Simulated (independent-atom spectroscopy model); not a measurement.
**Characterising YCo2Si2 on paper**

Aim: from the formula and density of YCo2Si2, work out its electron mean free paths, its attenuation of X-rays, its fluorescence spectrum and its thin-foil X-ray spectrum.

The numbers are computed with independent-atom spectroscopy model (version 2): independent atoms, textbook formulas over atomic cross sections; no chemical shifts or fine structure; level and line energies, yields and scattering factors come from tables.

## Step 1: Composition and density

- formula: YCo2Si2
- density: 6.054 g/cm³ (from a DFT-relaxed cell)
- molar mass: 262.94 g/mol
- atoms per volume: 69.3 per nm³

| element | atoms (%) | mass (%) |
| --- | --- | --- |
| Y | 20.0 | 33.8 |
| Co | 40.0 | 44.8 |
| Si | 40.0 | 21.4 |

## Step 2: Electron mean free paths

Model: electron mean free paths: inelastic by TPP-2M with the stated gap parameter, elastic and transport from Dirac partial-wave cross sections of free atoms, attenuation length as the inelastic path times 1 - 0.738 albedo.

Input values:

```json
{
  "elements": ["Y", "Co", "Si"],
  "counts": [1, 2, 2],
  "density": 6.054,
  "electron_energy": [100.0, 200.0, 700.0, 771.0, 1000.0, 1200.0, 1400.0, 4860.0],
  "valence_electrons": 29,
  "tpp_gap_parameter": 0.0
}
```

Units: density in g/cm³, electron_energy in eV, tpp_gap_parameter in eV.

Values from the result record (blanks as "-"):

```text
status: converged
inelastic [nm]: [0.4893, 0.63911, 1.4212, 1.5249, 1.8503, 2.1255, 2.3938, 6.5215]
elastic [nm]: [0.22797, 0.31893, 0.64407, 0.68227, 0.79659, 0.89155, 0.98049, 2.2535]
transport [nm]: [0.63479, 0.96026, 3.4596, 3.9139, 5.4526, 6.9842, 8.6083, 54.102]
albedo: [0.43528, 0.3996, 0.29118, 0.28037, 0.25337, 0.23332, 0.21758, 0.10757]
attenuation_length [nm]: [0.33212, 0.45063, 1.1158, 1.2094, 1.5044, 1.7595, 2.0094, 6.0038]
plasmon_energy [eV]: 23.533
```

| energy (eV) | inelastic (nm) | elastic (nm) | transport (nm) | 3 × attenuation length (nm) |
| --- | --- | --- | --- | --- |
| 100.0 | 0.489 | 0.228 | 0.635 | 0.996 |
| 200.0 | 0.639 | 0.319 | 0.960 | 1.35 |
| 700.0 | 1.42 | 0.644 | 3.46 | 3.35 |
| 771.0 | 1.52 | 0.682 | 3.91 | 3.63 |
| 1000 | 1.85 | 0.797 | 5.45 | 4.51 |
| 1200 | 2.13 | 0.892 | 6.98 | 5.28 |
| 1400 | 2.39 | 0.980 | 8.61 | 6.03 |
| 4860 | 6.52 | 2.25 | 54.1 | 18.0 |

## Step 3: How far X-rays get

Model: mass attenuation by the mixture rule over the Elam, Ravel and Sieber tables (photoabsorption, coherent and incoherent scattering); narrow-beam half-value layer.

Input values:

```json
{
  "elements": ["Y", "Co", "Si"],
  "counts": [1, 2, 2],
  "density": 6.054,
  "photon_energy": [20, 30, 50, 66.2, 72.5, 150, 300, 455.0, 511, 661.7]
}
```

Units: density in g/cm³, photon_energy in keV.

Values from the result record (blanks as "-"):

```text
status: converged
mass_attenuation [cm^2/g]: [36.695, 12.205, 3.0037, 1.4193, 1.1234, 0.24318, 0.11573, 0.089524, 0.08411, 0.073601]
half_value_layer [mm]: [0.031201, 0.093808, 0.38118, 0.8067, 1.0192, 4.7082, 9.8934, 12.789, 13.612, 15.556]
photo_share [%]: [98.076, 96.258, 90.685, 84.215, 81.294, 42.662, 11.637, 4.7803, 3.7648, 2.2768]
coherent_share [%]: [1.615, 2.7108, 4.8804, 6.4183, 6.9322, 8.6848, 4.8797, 2.8002, 2.3724, 1.6277]
incoherent_share [%]: [0.3093, 1.031, 4.4342, 9.3667, 11.773, 48.654, 83.483, 92.42, 93.863, 96.096]
```

With the share that passes 1 mm:

| energy (keV) | μ/ρ (cm²/g) | μ (1/cm) | half-value layer (mm) | through 1 mm |
| --- | --- | --- | --- | --- |
| 20.00 | 36.7 | 222 | 0.0312 | 2.2e-10 |
| 30.00 | 12.2 | 73.9 | 0.0938 | 6.2e-04 |
| 50.00 | 3.00 | 18.2 | 0.381 | 0.16 |
| 66.20 | 1.42 | 8.59 | 0.807 | 0.42 |
| 72.50 | 1.12 | 6.80 | 1.02 | 0.51 |
| 150.0 | 0.243 | 1.47 | 4.71 | 0.86 |
| 300.0 | 0.116 | 0.701 | 9.89 | 0.93 |
| 455.0 | 0.0895 | 0.542 | 12.8 | 0.95 |
| 511.0 | 0.0841 | 0.509 | 13.6 | 0.95 |
| 661.7 | 0.0736 | 0.446 | 15.6 | 0.96 |

## Step 4: X-ray fluorescence of a thick sample

Model: primary fluorescence of a thick sample under monochromatic X-rays (Sherman equation, cascade cross sections of xraylib); no secondary enhancement or detector response; lines over 1 keV and 0.3 percent, close pairs merged; depth is the 1/e depth of the way in and out.

Input values:

```json
{
  "elements": ["Y", "Co", "Si"],
  "counts": [1, 2, 2],
  "density": 6.054,
  "photon_energy": 20.216,
  "incidence_angle": 60,
  "take_off_angle": 40
}
```

Units: density in g/cm³, photon_energy in keV, incidence_angle in degrees, take_off_angle in degrees.

Values from the result record (blanks as "-"):

```text
status: converged
line_element: ["Co", "Co", "Y", "Y", "Y"]
line_name: ["Ka1+2", "Kb1+3", "Ka1+2", "Kb1+3", "Kb2"]
line_energy [keV]: [6.9252, 7.6494, 14.933, 16.734, 17.013]
line_intensity [% of strongest]: [14.703, 2.4593, 100.0, 19.154, 2.6773]
line_depth [um]: [7.6753, 9.5036, 16.424, 19.525, 19.982]
```

Spectrum (XRF), without widths or background.

```
Co Kα1+2 6.925      14.7 #####
Co Kβ1+3 7.649      2.46 #
 Y Kα1+2 14.93       100 ################################
 Y Kβ1+3 16.73      19.2 ######
   Y Kβ2 17.01      2.68 #
```
(% of the strongest)

## Step 5: X-ray lines from a thin foil

Model: thin-foil X-ray emission: photons = atoms x relativistic binary-encounter-Bethe cross section (averaged denominator) with Coster-Kronig feeding x tabulated yield and branching; no absorption or detector response; main K, L (from Ca) and M (from Gd) lines over 0.5 percent, close pairs merged.

Input values:

```json
{
  "elements": ["Y", "Co", "Si"],
  "counts": [1, 2, 2],
  "density": 6.054,
  "beam_energy": 200.0,
  "range_end": 20
}
```

Units: density in g/cm³, beam_energy in keV, range_end in keV.

Values from the result record (blanks as "-"):

```text
status: converged
line_element: ["Co", "Co", "Co", "Co", "Co", "Y", "Si", "Y", "Si", "Y", "Y", "Y", "Co", "Co", "Y", "Y", "Y"]
line_name: ["Ll", "Ln", "La1+2", "Lb1", "Lb3+4", "Ll", "Ka1+2", "Ln", "Kb1+3", "La1+2", "Lb1", "Lb3+4", "Ka1+2", "Kb1+3", "Ka1+2", "Kb1+3", "Kb2"]
line_energy [keV]: [0.6779, 0.6929, 0.7757, 0.7907, 0.8661, 1.6864, 1.7398, 1.7619, 1.8359, 1.9224, 1.9959, 2.0678, 6.9252, 7.6494, 14.933, 16.734, 17.013]
line_intensity [% of strongest]: [7.2929, 1.9418, 83.096, 23.772, 4.6005, 2.0388, 86.132, 0.75542, 2.3901, 51.915, 22.139, 3.294, 100.0, 13.509, 28.896, 4.6556, 0.63588]
```

Spectrum (EDX); heights are relative areas.

```
   Co Lℓ 0.6779      7.29 ##
   Co Lη 0.6929      1.94 #
Co Lα1+2 0.7757      83.1 ###########################
  Co Lβ1 0.7907      23.8 ########
Co Lβ3+4 0.8661      4.60 #
     Y Lℓ 1.686      2.04 #
 Si Kα1+2 1.740      86.1 ############################
     Y Lη 1.762     0.755 
 Si Kβ1+3 1.836      2.39 #
  Y Lα1+2 1.922      51.9 #################
    Y Lβ1 1.996      22.1 #######
  Y Lβ3+4 2.068      3.29 #
 Co Kα1+2 6.925       100 ################################
 Co Kβ1+3 7.649      13.5 ####
  Y Kα1+2 14.93      28.9 #########
  Y Kβ1+3 16.73      4.66 #
    Y Kβ2 17.01     0.636
```
(% of the strongest)

## Step 6: Summary of results

```
                               quantity                value
              inelastic path at 1000 eV              1.85 nm
               attenuation length there              1.50 nm
           free-electron plasmon energy              23.5 eV
half-value layer at 20.00 and 661.7 keV   0.0312 and 15.6 mm
            strongest fluorescence line   Y Kα1+2, 14.93 keV
                     depth of that line              16.4 μm
               strongest thin-foil line  Co Kα1+2, 6.925 keV
```

**Reading.** Three attenuation lengths at 1000 eV make 4.5 nm, the depth that gives 95 % of the signal at normal exit. Above that the inelastic path grows about as energy to the power 0.80. Absorption leads at 72.50 keV and Compton scattering from 150.0 keV on. The strongest feature of the fluorescence is Y Kα1+2 at 14.93 keV. With 20 % of the atoms, Y carries 88 % of the listed signal. Si shows nothing within the model's range and threshold. The strongest feature of the thin-foil spectrum is Co Kα1+2 at 6.925 keV. With 40 % of the atoms, Co carries 54 % of the listed signal. Si Kα1+2 follows closely at 86 %. Si Kβ1+3 and Y Lα1+2 lie only 86 eV apart and may overlap, as may others. Bonding is absent from the model, so shifts and fine structure near edges are missing.
